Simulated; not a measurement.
# SrC2: a line through an energy map

Aim: follow the energy of SrC₂ (I4/mmm, No. 139; 3 atoms in the cell) along one coordinate, lattice constant c, with the other held at lattice constant a (and b) = 4.082 Å.

Program: an electronic-structure code. Level of theory: DFT PBE, scalar-relativistic, plane waves, PAW. These are calculated values, not measurements.

13 further runs of the same task are left out: 13 set aside as unsound or not needed.

### Step 1. The starting structure

Symmetry: I4/mmm, No. 139, tetragonal system. Conventional cell: a = 4.123 Å, b = 4.123 Å, c = 6.805 Å, α = 90.00°, β = 90.00°, γ = 90.00°. Sr (site symmetry 4/mmm) has 10 C at 2.77 to 2.98 Å as nearest neighbours. C (site symmetry 4mm) is surrounded by 1 C at 1.26 Å.

As a file:

```xyz
3
Lattice="-2.0617 2.0617 3.4027 2.0617 -2.0617 3.4027 2.0617 2.0617 -3.4027" Properties=species:S:1:pos:R:3 pbc="T T T"
Sr    0.0000    0.0000    0.0000
C     0.0000    0.0000    2.7722
C     0.0000    0.0000    4.0332
```

It is the result of an earlier relaxation at this level (volume 19.28 Å³/atom; gap on the mesh: 1.70 eV).

### Step 2. Plan of the line

The energy is mapped over the lattice constants a and c of the conventional cell.

The axes are (1) lattice constant a (and b): 7 values from 4.000 to 4.247 Å; (2) lattice constant c: 7 values from 5.989 to 7.622 Å.

Nothing else is relaxed (fractional coordinates fixed). Energies count from the relaxed crystal. Points are written as (first, second).

### Step 3. Point (4.082 Å, 5.989 Å)

input.yaml

```yaml
crystal:
  lattice:
    - [-2.0411, 2.0411, 2.99435]
    - [2.0411, -2.0411, 2.99435]
    - [2.0411, 2.0411, -2.99435]
  atoms:
    - { symbol: Sr, position: [0.0, 0.0, 0.0] }
    - { symbol: C, position: [0.4073497572, 0.4073497572, 0.0] }
    - { symbol: C, position: [0.5926502428, 0.5926502428, 0.0] }
basis:
  ecutwfc: 520.0
kpoints:
  mp_grid: { grid: [10, 10, 10] }
hamiltonian:
  xc: pbe
scf:
  occupations: { method: gaussian, width: 0.05 }
output:
  forces: true
  stress: true
  eigenvalues: true
```

Launch:

```console
dft run input.yaml --threads 1 --pin off --max-ram 2048MiB --backend cpu --events-out ev --progress --plain --runs-dir out
```

Output:

```text
Warning: RAYON_NUM_THREADS=1 ignored (pool sized by the plan → 1); use --threads N
Engine: dft, aarch64-unknown-linux-gnu
Pseudopotentials: kind: paw
Pseudopotential: Sr, paw, valence charge 10, recommended cutoff 420 eV (normal), Sr.paw
Pseudopotential: C, paw, valence charge 4, recommended cutoff 420 eV (normal), C.paw
Functional definition: PBE
  parameter kappa = 0.804
  parameter beta = 0.06672455060314922
  exchange = pbe_x(kappa = kappa, mu = beta*pi^2/3)
  correlation = pbe_c(beta = beta)
Crystal: 3 atoms, lattice volume = 49.899 Å³
Basis set: ecut = 520 eV, 1379 PW (Γ), exchange–correlation on 64×64×64 points (8 copies of the dense FFT grid, shifted against one another)
Bands: 13, of which v1, the nominal top of the filled ones, is band 9 counted from 1 (8 counted from 0)
Symmetry: 16 space group operations
Space group: I4/mmm (ITA 139), of the structure as read, at distance tolerance 3.7e-5 Å
k-points: 102 of 1000
Non-local potential: Sr, projectors of the file, l = 0: 3, l = 1: 2, l = 2: 2
Non-local potential: C, projectors of the file, l = 0: 2, l = 1: 2, l = 2: 1
PAW form: soft (Blöchl's): semilocal exchange-correlation on the pseudo side does not see the compensation charge
PAW one-centre angular grid: Sr, 110 points (default); XC on 64 Gauss nodes
PAW one-centre angular grid: C, 110 points (default); XC on 64 Gauss nodes
Initial density: superposition of atomic densities (neutral atoms: chi_scale 0, normalization atom), corrected by the library's trained network
Initial wavefunctions: pseudopotential atomic-orbital guess
Functional: x = pbe(κ = 0.804, μ = 0.2195149727645171), c = pbe(β = 0.06672455060314922)
SCF iter   1: F=—  HF=-4044.317593 eV  |F-HF|=—  |Δ(HF+E_count)|=         —  Δρ=3.42e-3  dr2=3.35e-3  ethr=1.77e-3  ⟨swp⟩=7.3  Hψ=9782  notcnv=0
preconditioner: auto → none  [insulator: Δε(μ)=1.436 eV  Ē_g=14.286 eV  σ=0.050 eV  W_gap=1.00  n_scr=14 (ndim 8)  ℏωp=21.0 eV  f_vac=0.000  D(μ)=0.00/eV (n_scr^D=0)  ε∞_Penn≈3.2]
SCF iter   2: F=—  HF=-4044.322229 eV  |F-HF|=—  |Δ(HF+E_count)|=   4.64e-3  Δρ=1.45e-3  dr2=5.87e-4  ethr=1.86e-5  ⟨swp⟩=2.3  Hψ=3088  notcnv=0
SCF iter   3: F=—  HF=-4044.323908 eV  |F-HF|=—  |Δ(HF+E_count)|=   1.68e-3  Δρ=6.33e-4  dr2=2.40e-4  ethr=3.26e-6  ⟨swp⟩=2.5  Hψ=2292  notcnv=0
SCF iter   4: F=—  HF=-4044.324034 eV  |F-HF|=—  |Δ(HF+E_count)|=   1.26e-4  Δρ=1.72e-4  dr2=1.21e-5  ethr=1.33e-6  ⟨swp⟩=2.0  Hψ=1747  notcnv=0
SCF iter   5: F=—  HF=-4044.324067 eV  |F-HF|=—  |Δ(HF+E_count)|=   3.28e-5  Δρ=3.38e-5  dr2=6.96e-7  ethr=6.70e-8  ⟨swp⟩=2.6  Hψ=2257  notcnv=0
SCF iter   6: F=-4044.324067 eV  HF=-4044.324067 eV  |F-HF|=1.49e-8  |Δ(HF+E_count)|=   1.83e-7  Δρ=6.25e-6  dr2=1.44e-8  ethr=5.56e-10  ⟨swp⟩=8.0  Hψ=7570  notcnv=0
SCF 1 converged in 6 iterations: F = -4044.324067 eV  dr2 = 1.44e-8
SCF converged after 6 iterations
Free energy (F): -4044.324067 eV
Harris-Foulkes:  -4044.324067 eV  (|F-HF|=1.49e-8)
Internal energy: -4044.324067 eV  (E = F + TS)
E sigma→0 (E₀):  -4044.324067 eV
Fermi energy:    6.879544 eV
--- Per-component energies (eV) ---
  E_band       = -87.432505
  E_kinetic    = 435.014839
  E_local      = -890.150083  (includes V_loc(G=0)·N_el)
  E_nonlocal   = 263.690192
  E_hartree    = 222.004793
  E_xc         = -272.418903
  E_vxc        = -284.635068  (∫ρ·V_xc dr)
  E_paw        = -2894.275308  (= ΣΔE_a)
  E_vpaw       = -55.362572  (= ΣTr[D̂ρ^β])
  E_aug_tail   = 0.000009  (compensation charges beyond the density's cutoff)
  E_ewald      = -908.189606
  E_smearing   = -0.000000  (= −TS)
  E_closure    = -0.000000  (closes the sum)
  Σ components = -4044.324067   (vs F -4044.324067, Δ=0.00e0)
--- Forces (eV/Å), atoms counted from 1 ---
  atom   1  Sr     0.00000000     0.00000000    -0.00000000
  atom   2  C      0.00000000     0.00000000   -16.35461710
  atom   3  C      0.00000000     0.00000000    16.35461710
  max |Σ_I F_I| component: 3.55e-15 eV/Å
--- Stress (GPa, compression-positive) ---
        2.507658       0.000000       0.000000
        0.000000       2.507658      -0.000000
        0.000000       0.000000      96.758153
  P = ⅓ Tr σ = 33.9245 GPa (339.245 kbar)
--- Band table (eV; the first three rows and the last of 102) ---
  k-point 0: bands = ["-26.6143", "-8.6466", "-8.6466", "-8.5785", "-7.1301", "3.5520", "4.5109", "4.5109", "4.5304", "9.4934", "9.4934", "11.1722", "11.2473"]
  k-point 1: bands = ["-26.6104", "-8.7578", "-8.6606", "-8.5944", "-6.9965", "3.4493", "4.4159", "4.4467", "4.4722", "9.2298", "9.9041", "11.5068", "11.5774"]
  k-point 2: bands = ["-26.6003", "-8.9397", "-8.6974", "-8.6358", "-6.7970", "3.2116", "4.2842", "4.3950", "4.4106", "8.6613", "11.0091", "12.0849", "12.4709"]
  k-point 101: bands = ["-26.5770", "-9.0041", "-8.7808", "-8.7808", "-6.9711", "3.2901", "4.1295", "4.1295", "5.4455", "9.1916", "12.9202", "13.9510", "14.2105"]
```

Wall time 5.1 s (1 thread of Arm Neoverse V2, shared host); peak memory 0.36 GiB.

On the map this point reads 576 meV/atom.

### Step 4. Grid point (4.082 Å, 6.261 Å)

Changes to input.yaml since step 3:

```diff
@@ -2,5 +2,5 @@
   lattice:
-    - [-2.0411, 2.0411, 2.99435]
-    - [2.0411, -2.0411, 2.99435]
-    - [2.0411, 2.0411, -2.99435]
+    - [-2.0411, 2.0411, 3.13045]
+    - [2.0411, -2.0411, 3.13045]
+    - [2.0411, 2.0411, -3.13045]
   atoms:
```

Launch:

```console
dft run input.yaml --threads 1 --pin off --max-ram 2048MiB --backend cpu --events-out ev --progress --plain --runs-dir out
```

Output:

```text
Warning: RAYON_NUM_THREADS=1 ignored (pool sized by the plan → 1); use --threads N
[... 9 set-up lines as earlier in the session ...]
Crystal: 3 atoms, lattice volume = 52.167 Å³
Basis set: ecut = 520 eV, 1395 PW (Γ), exchange–correlation on 64×64×64 points (8 copies of the dense FFT grid, shifted against one another)
Bands: 13, of which v1, the nominal top of the filled ones, is band 9 counted from 1 (8 counted from 0)
[... 2 set-up lines as earlier in the session ...]
k-points: 102 of 1000
[... 8 set-up lines as earlier in the session ...]
SCF iter   1: F=—  HF=-4045.365752 eV  |F-HF|=—  |Δ(HF+E_count)|=         —  Δρ=2.31e-3  dr2=1.84e-3  ethr=1.77e-3  ⟨swp⟩=7.2  Hψ=9662  notcnv=0
preconditioner: auto → none  [insulator: Δε(μ)=1.631 eV  Ē_g=14.151 eV  σ=0.050 eV  W_gap=1.00  n_scr=14 (ndim 8)  ℏωp=20.6 eV  f_vac=0.000  D(μ)=0.00/eV (n_scr^D=0)  ε∞_Penn≈3.1]
SCF iter   2: F=—  HF=-4045.370765 eV  |F-HF|=—  |Δ(HF+E_count)|=   5.01e-3  Δρ=1.17e-3  dr2=5.82e-4  ethr=1.02e-5  ⟨swp⟩=2.9  Hψ=3387  notcnv=0
SCF iter   3: F=—  HF=-4045.371775 eV  |F-HF|=—  |Δ(HF+E_count)|=   1.01e-3  Δρ=5.06e-4  dr2=8.06e-5  ethr=3.23e-6  ⟨swp⟩=2.4  Hψ=1947  notcnv=0
SCF iter   4: F=—  HF=-4045.372161 eV  |F-HF|=—  |Δ(HF+E_count)|=   3.86e-4  Δρ=1.45e-4  dr2=1.24e-5  ethr=4.48e-7  ⟨swp⟩=2.0  Hψ=1786  notcnv=0
SCF iter   5: F=—  HF=-4045.372177 eV  |F-HF|=—  |Δ(HF+E_count)|=   1.56e-5  Δρ=2.08e-5  dr2=2.31e-7  ethr=6.91e-8  ⟨swp⟩=2.4  Hψ=1980  notcnv=0
SCF iter   6: F=-4045.372177 eV  HF=-4045.372177 eV  |F-HF|=1.32e-8  |Δ(HF+E_count)|=   2.24e-7  Δρ=4.16e-6  dr2=5.94e-9  ethr=5.56e-10  ⟨swp⟩=8.0  Hψ=7302  notcnv=0
SCF 1 converged in 6 iterations: F = -4045.372177 eV  dr2 = 5.94e-9
SCF converged after 6 iterations
Free energy (F): -4045.372177 eV
Harris-Foulkes:  -4045.372177 eV  (|F-HF|=1.32e-8)
Internal energy: -4045.372177 eV  (E = F + TS)
E sigma→0 (E₀):  -4045.372177 eV
Fermi energy:    6.375690 eV
--- Per-component energies (eV) ---
  E_band       = -95.542033
  E_kinetic    = 428.430616
  E_local      = -890.935256  (includes V_loc(G=0)·N_el)
  E_nonlocal   = 261.469512
  E_hartree    = 221.239463
  E_xc         = -270.803767
  E_vxc        = -282.543755  (∫ρ·V_xc dr)
  E_paw        = -2893.511411  (= ΣΔE_a)
  E_vpaw       = -54.441364  (= ΣTr[D̂ρ^β])
  E_aug_tail   = 0.000008  (compensation charges beyond the density's cutoff)
  E_ewald      = -901.261343
  E_smearing   = -0.000000  (= −TS)
  E_closure    = 0.000000  (closes the sum)
  Σ components = -4045.372177   (vs F -4045.372177, Δ=0.00e0)
--- Forces (eV/Å), atoms counted from 1 ---
  atom   1  Sr     0.00000000     0.00000000     0.00000000
  atom   2  C      0.00000000    -0.00000000    -9.36861802
  atom   3  C      0.00000000    -0.00000000     9.36861802
  max |Σ_I F_I| component: 1.78e-15 eV/Å
--- Stress (GPa, compression-positive) ---
        2.055207       0.000000       0.000000
        0.000000       2.055207       0.000000
       -0.000000      -0.000000      53.605369
  P = ⅓ Tr σ = 19.2386 GPa (192.386 kbar)
--- Band table (eV; the first three rows and the last of 102) ---
  k-point 0: bands = ["-27.2387", "-9.2600", "-9.2600", "-9.1440", "-7.3365", "3.2066", "3.7293", "4.3311", "4.3311", "9.0978", "9.0978", "10.5831", "10.8811"]
  k-point 1: bands = ["-27.2354", "-9.3479", "-9.2745", "-9.1560", "-7.2211", "3.1326", "3.6469", "4.1984", "4.2853", "8.8317", "9.4988", "10.9230", "11.2193"]
  k-point 2: bands = ["-27.2268", "-9.5004", "-9.3123", "-9.1874", "-7.0368", "2.9394", "3.4827", "4.1402", "4.1942", "8.2595", "10.5795", "11.7830", "11.8397"]
  k-point 101: bands = ["-27.2125", "-9.4902", "-9.3562", "-9.3562", "-7.1820", "2.4382", "3.9450", "3.9450", "5.2159", "8.8605", "12.1690", "13.3172", "13.5844"]
```

Run time: 4.5 s. Hardware: 1 thread of Arm Neoverse V2, shared host; peak memory 0.36 GiB.

Energy on the map's scale: 227 meV/atom.

### Step 5. The run at (4.082 Å, 6.533 Å)

Changes to input.yaml since step 4:

```diff
@@ -2,5 +2,5 @@
   lattice:
-    - [-2.0411, 2.0411, 3.13045]
-    - [2.0411, -2.0411, 3.13045]
-    - [2.0411, 2.0411, -3.13045]
+    - [-2.0411, 2.0411, 3.26655]
+    - [2.0411, -2.0411, 3.26655]
+    - [2.0411, 2.0411, -3.26655]
   atoms:
```

Launch:

```console
dft run input.yaml --threads 1 --pin off --max-ram 2048MiB --backend cpu --events-out ev --progress --plain --runs-dir out
```

Output:

```text
[... 31 lines left out ...]
SCF 1 converged in 6 iterations: F = -4045.897952 eV  dr2 = 9.75e-9
SCF converged after 6 iterations
Free energy (F): -4045.897952 eV
Harris-Foulkes:  -4045.897952 eV  (|F-HF|=5.77e-9)
Internal energy: -4045.897952 eV  (E = F + TS)
E sigma→0 (E₀):  -4045.897952 eV
Fermi energy:    5.960484 eV
--- Per-component energies (eV) ---
  E_band       = -102.925033
  E_kinetic    = 422.808582
  E_local      = -894.680212  (includes V_loc(G=0)·N_el)
  E_nonlocal   = 259.784378
  E_hartree    = 221.769574
  E_xc         = -269.378888
  E_vxc        = -280.692705  (∫ρ·V_xc dr)
  E_paw        = -2892.883494  (= ΣΔE_a)
  E_vpaw       = -53.683058  (= ΣTr[D̂ρ^β])
  E_aug_tail   = 0.000006  (compensation charges beyond the density's cutoff)
  E_ewald      = -893.317900
  E_smearing   = -0.000000  (= −TS)
  E_closure    = 0.000000  (closes the sum)
  Σ components = -4045.897952   (vs F -4045.897952, Δ=0.00e0)
--- Forces (eV/Å), atoms counted from 1 ---
  atom   1  Sr     0.00000000     0.00000000     0.00000000
  atom   2  C      0.00000000     0.00000000    -4.01736715
  atom   3  C      0.00000000    -0.00000000     4.01736715
  max |Σ_I F_I| component: 8.88e-16 eV/Å
--- Stress (GPa, compression-positive) ---
        1.602257       0.000000       0.000000
        0.000000       1.602257       0.000000
        0.000000      -0.000000      22.402009
  P = ⅓ Tr σ = 8.5355 GPa (85.355 kbar)
--- Band table (eV; the first three rows and the last of 102) ---
  k-point 0: bands = ["-27.8191", "-9.8245", "-9.8245", "-9.7017", "-7.4795", "2.9176", "3.0319", "4.1554", "4.1554", "8.7128", "8.7128", "9.9817", "10.5793"]
  k-point 1: bands = ["-27.8162", "-9.8960", "-9.8392", "-9.7103", "-7.3763", "2.8610", "2.9522", "3.9960", "4.1021", "8.4472", "9.1010", "10.3309", "10.9220"]
  k-point 2: bands = ["-27.8087", "-10.0256", "-9.8777", "-9.7331", "-7.2036", "2.6962", "2.7903", "3.9006", "3.9963", "7.8759", "10.1438", "11.2683", "11.4744"]
  k-point 101: bands = ["-27.8007", "-9.9786", "-9.8932", "-9.8932", "-7.3298", "1.7194", "3.7762", "3.7762", "5.0052", "8.5411", "11.5047", "12.6497", "12.6497"]
```

Run time: 5 s. Hardware: 1 thread of Arm Neoverse V2, shared host; peak memory 0.38 GiB.

Energy on the map's scale: 52 meV/atom.

### Step 6. Grid point (4.082 Å, 6.805 Å)

Changes to input.yaml since step 5:

```diff
@@ -2,5 +2,5 @@
   lattice:
-    - [-2.0411, 2.0411, 3.26655]
-    - [2.0411, -2.0411, 3.26655]
-    - [2.0411, 2.0411, -3.26655]
+    - [-2.0411, 2.0411, 3.402673854]
+    - [2.0411, -2.0411, 3.402673854]
+    - [2.0411, 2.0411, -3.402673854]
   atoms:
```

Launch:

```console
dft run input.yaml --threads 1 --pin off --max-ram 2048MiB --backend cpu --events-out ev --progress --plain --runs-dir out
```

Output:

```text
Warning: RAYON_NUM_THREADS=1 ignored (pool sized by the plan → 1); use --threads N
[... 9 set-up lines as earlier in the session ...]
Crystal: 3 atoms, lattice volume = 56.703 Å³
Basis set: ecut = 520 eV, 1533 PW (Γ), exchange–correlation on 72×72×72 points (8 copies of the dense FFT grid, shifted against one another)
Bands: 13, of which v1, the nominal top of the filled ones, is band 9 counted from 1 (8 counted from 0)
[... 1 set-up line as earlier in the session ...]
Space group: I4/mmm (ITA 139), of the structure as read, at distance tolerance 3.8e-5 Å
k-points: 102 of 1000
[... 8 set-up lines as earlier in the session ...]
SCF iter   1: F=—  HF=-4046.044154 eV  |F-HF|=—  |Δ(HF+E_count)|=         —  Δρ=2.29e-3  dr2=2.38e-3  ethr=1.77e-3  ⟨swp⟩=7.5  Hψ=9668  notcnv=0
preconditioner: auto → none  [insulator: Δε(μ)=1.635 eV  Ē_g=13.830 eV  σ=0.050 eV  W_gap=1.00  n_scr=14 (ndim 8)  ℏωp=19.7 eV  f_vac=0.000  D(μ)=0.00/eV (n_scr^D=0)  ε∞_Penn≈3.0]
SCF iter   2: F=—  HF=-4046.048020 eV  |F-HF|=—  |Δ(HF+E_count)|=   3.87e-3  Δρ=1.11e-3  dr2=4.91e-4  ethr=1.32e-5  ⟨swp⟩=2.6  Hψ=3106  notcnv=0
SCF iter   3: F=—  HF=-4046.048503 eV  |F-HF|=—  |Δ(HF+E_count)|=   4.84e-4  Δρ=5.88e-4  dr2=6.90e-5  ethr=2.73e-6  ⟨swp⟩=2.0  Hψ=1732  notcnv=0
SCF iter   4: F=—  HF=-4046.048857 eV  |F-HF|=—  |Δ(HF+E_count)|=   3.53e-4  Δρ=8.84e-5  dr2=7.81e-6  ethr=3.83e-7  ⟨swp⟩=3.0  Hψ=2414  notcnv=0
SCF iter   5: F=—  HF=-4046.048854 eV  |F-HF|=—  |Δ(HF+E_count)|=   2.17e-6  Δρ=3.19e-5  dr2=1.01e-6  ethr=4.34e-8  ⟨swp⟩=2.2  Hψ=1754  notcnv=0
SCF iter   6: F=-4046.048854 eV  HF=-4046.048854 eV  |F-HF|=5.88e-8  |Δ(HF+E_count)|=   2.43e-7  Δρ=9.19e-6  dr2=8.01e-8  ethr=5.56e-10  ⟨swp⟩=5.6  Hψ=7318  notcnv=0
SCF 1 converged in 6 iterations: F = -4046.048854 eV  dr2 = 8.01e-8
SCF converged after 6 iterations
Free energy (F): -4046.048854 eV
Harris-Foulkes:  -4046.048854 eV  (|F-HF|=5.88e-8)
Internal energy: -4046.048854 eV  (E = F + TS)
E sigma→0 (E₀):  -4046.048854 eV
Fermi energy:    5.638297 eV
--- Per-component energies (eV) ---
  E_band       = -109.664332
  E_kinetic    = 418.014662
  E_local      = -900.996053  (includes V_loc(G=0)·N_el)
  E_nonlocal   = 258.528208
  E_hartree    = 223.454383
  E_xc         = -268.131513
  E_vxc        = -279.066660  (∫ρ·V_xc dr)
  E_paw        = -2892.362177  (= ΣΔE_a)
  E_vpaw       = -53.051826  (= ΣTr[D̂ρ^β])
  E_aug_tail   = 0.000006  (compensation charges beyond the density's cutoff)
  E_ewald      = -884.556371
  E_smearing   = -0.000000  (= −TS)
  E_closure    = 0.000000  (closes the sum)
  Σ components = -4046.048854   (vs F -4046.048854, Δ=0.00e0)
--- Forces (eV/Å), atoms counted from 1 ---
  atom   1  Sr     0.00000000     0.00000000    -0.00000000
  atom   2  C      0.00000000    -0.00000000     0.03857916
  atom   3  C      0.00000000    -0.00000000    -0.03857916
  max |Σ_I F_I| component: 1.53e-16 eV/Å
--- Stress (GPa, compression-positive) ---
        1.151069       0.000000       0.000000
        0.000000       1.151069      -0.000000
       -0.000000      -0.000000       0.208879
  P = ⅓ Tr σ = 0.8370 GPa (8.370 kbar)
--- Band table (eV; the first three rows and the last of 102) ---
  k-point 0: bands = ["-28.3557", "-10.3429", "-10.3429", "-10.2383", "-7.5732", "2.4076", "2.6728", "3.9859", "3.9859", "8.3357", "8.3357", "9.4358", "10.2729"]
  k-point 1: bands = ["-28.3532", "-10.4029", "-10.3578", "-10.2443", "-7.4781", "2.3317", "2.6277", "3.8049", "3.9246", "8.0731", "8.7078", "9.7940", "10.6207"]
  k-point 2: bands = ["-28.3465", "-10.5149", "-10.3968", "-10.2600", "-7.3137", "2.1762", "2.4802", "3.6827", "3.8037", "7.5069", "9.6971", "10.7501", "11.1643"]
  k-point 101: bands = ["-28.3430", "-10.4573", "-10.3920", "-10.3920", "-7.4284", "1.1023", "3.6210", "3.6210", "4.8055", "8.2334", "10.9150", "11.6618", "11.6618"]
```

It took 5.2 s on 1 thread of Arm Neoverse V2, shared host; peak memory 0.38 GiB.

On the map this point reads 1.3 meV/atom.

### Step 7. The run at (4.082 Å, 7.078 Å)

Changes to input.yaml since step 6:

```diff
@@ -2,5 +2,5 @@
   lattice:
-    - [-2.0411, 2.0411, 3.402673854]
-    - [2.0411, -2.0411, 3.402673854]
-    - [2.0411, 2.0411, -3.402673854]
+    - [-2.0411, 2.0411, 3.5388]
+    - [2.0411, -2.0411, 3.5388]
+    - [2.0411, 2.0411, -3.5388]
   atoms:
```

Launch:

```console
dft run input.yaml --threads 1 --pin off --max-ram 2048MiB --backend cpu --events-out ev --progress --plain --runs-dir out
```

Output:

```text
[... 31 lines left out ...]
SCF 1 converged in 6 iterations: F = -4045.935737 eV  dr2 = 3.76e-9
SCF converged after 6 iterations
Free energy (F): -4045.935737 eV
Harris-Foulkes:  -4045.935737 eV  (|F-HF|=1.01e-9)
Internal energy: -4045.935737 eV  (E = F + TS)
E sigma→0 (E₀):  -4045.935737 eV
Fermi energy:    5.355950 eV
--- Per-component energies (eV) ---
  E_band       = -115.834875
  E_kinetic    = 413.926138
  E_local      = -909.530092  (includes V_loc(G=0)·N_el)
  E_nonlocal   = 257.613060
  E_hartree    = 226.160574
  E_xc         = -267.044880
  E_vxc        = -277.645067  (∫ρ·V_xc dr)
  E_paw        = -2891.924741  (= ΣΔE_a)
  E_vpaw       = -52.520352  (= ΣTr[D̂ρ^β])
  E_aug_tail   = 0.000006  (compensation charges beyond the density's cutoff)
  E_ewald      = -875.135802
  E_smearing   = -0.000000  (= −TS)
  E_closure    = 0.000000  (closes the sum)
  Σ components = -4045.935737   (vs F -4045.935737, Δ=0.00e0)
--- Forces (eV/Å), atoms counted from 1 ---
  atom   1  Sr     0.00000000    -0.00000000     0.00000000
  atom   2  C      0.00000000     0.00000000     3.06343779
  atom   3  C     -0.00000000     0.00000000    -3.06343779
  max |Σ_I F_I| component: 4.44e-16 eV/Å
--- Stress (GPa, compression-positive) ---
        0.707411      -0.000000       0.000000
       -0.000000       0.707411      -0.000000
        0.000000       0.000000     -15.220257
  P = ⅓ Tr σ = -4.6018 GPa (-46.018 kbar)
--- Band table (eV; the first three rows and the last of 102) ---
  k-point 0: bands = ["-28.8504", "-10.8189", "-10.8189", "-10.7465", "-7.6290", "1.8348", "2.4629", "3.8238", "3.8238", "7.9649", "7.9649", "8.9393", "9.9674"]
  k-point 1: bands = ["-28.8481", "-10.8704", "-10.8339", "-10.7502", "-7.5393", "1.7641", "2.4263", "3.6239", "3.7542", "7.7075", "8.3176", "9.3063", "10.3206"]
  k-point 2: bands = ["-28.8419", "-10.9690", "-10.8730", "-10.7602", "-7.3803", "1.6181", "2.2885", "3.4813", "3.6179", "7.1501", "9.2374", "10.2794", "10.8576"]
  k-point 101: bands = ["-28.8415", "-10.9180", "-10.8539", "-10.8539", "-7.4891", "0.5626", "3.4780", "3.4780", "4.6112", "7.9374", "10.3894", "10.7456", "10.7456"]
```

Wall time 5.2 s (1 thread of Arm Neoverse V2, shared host); peak memory 0.38 GiB.

That is 39 meV/atom from the zero.

(Continued in part 2 of 2.)
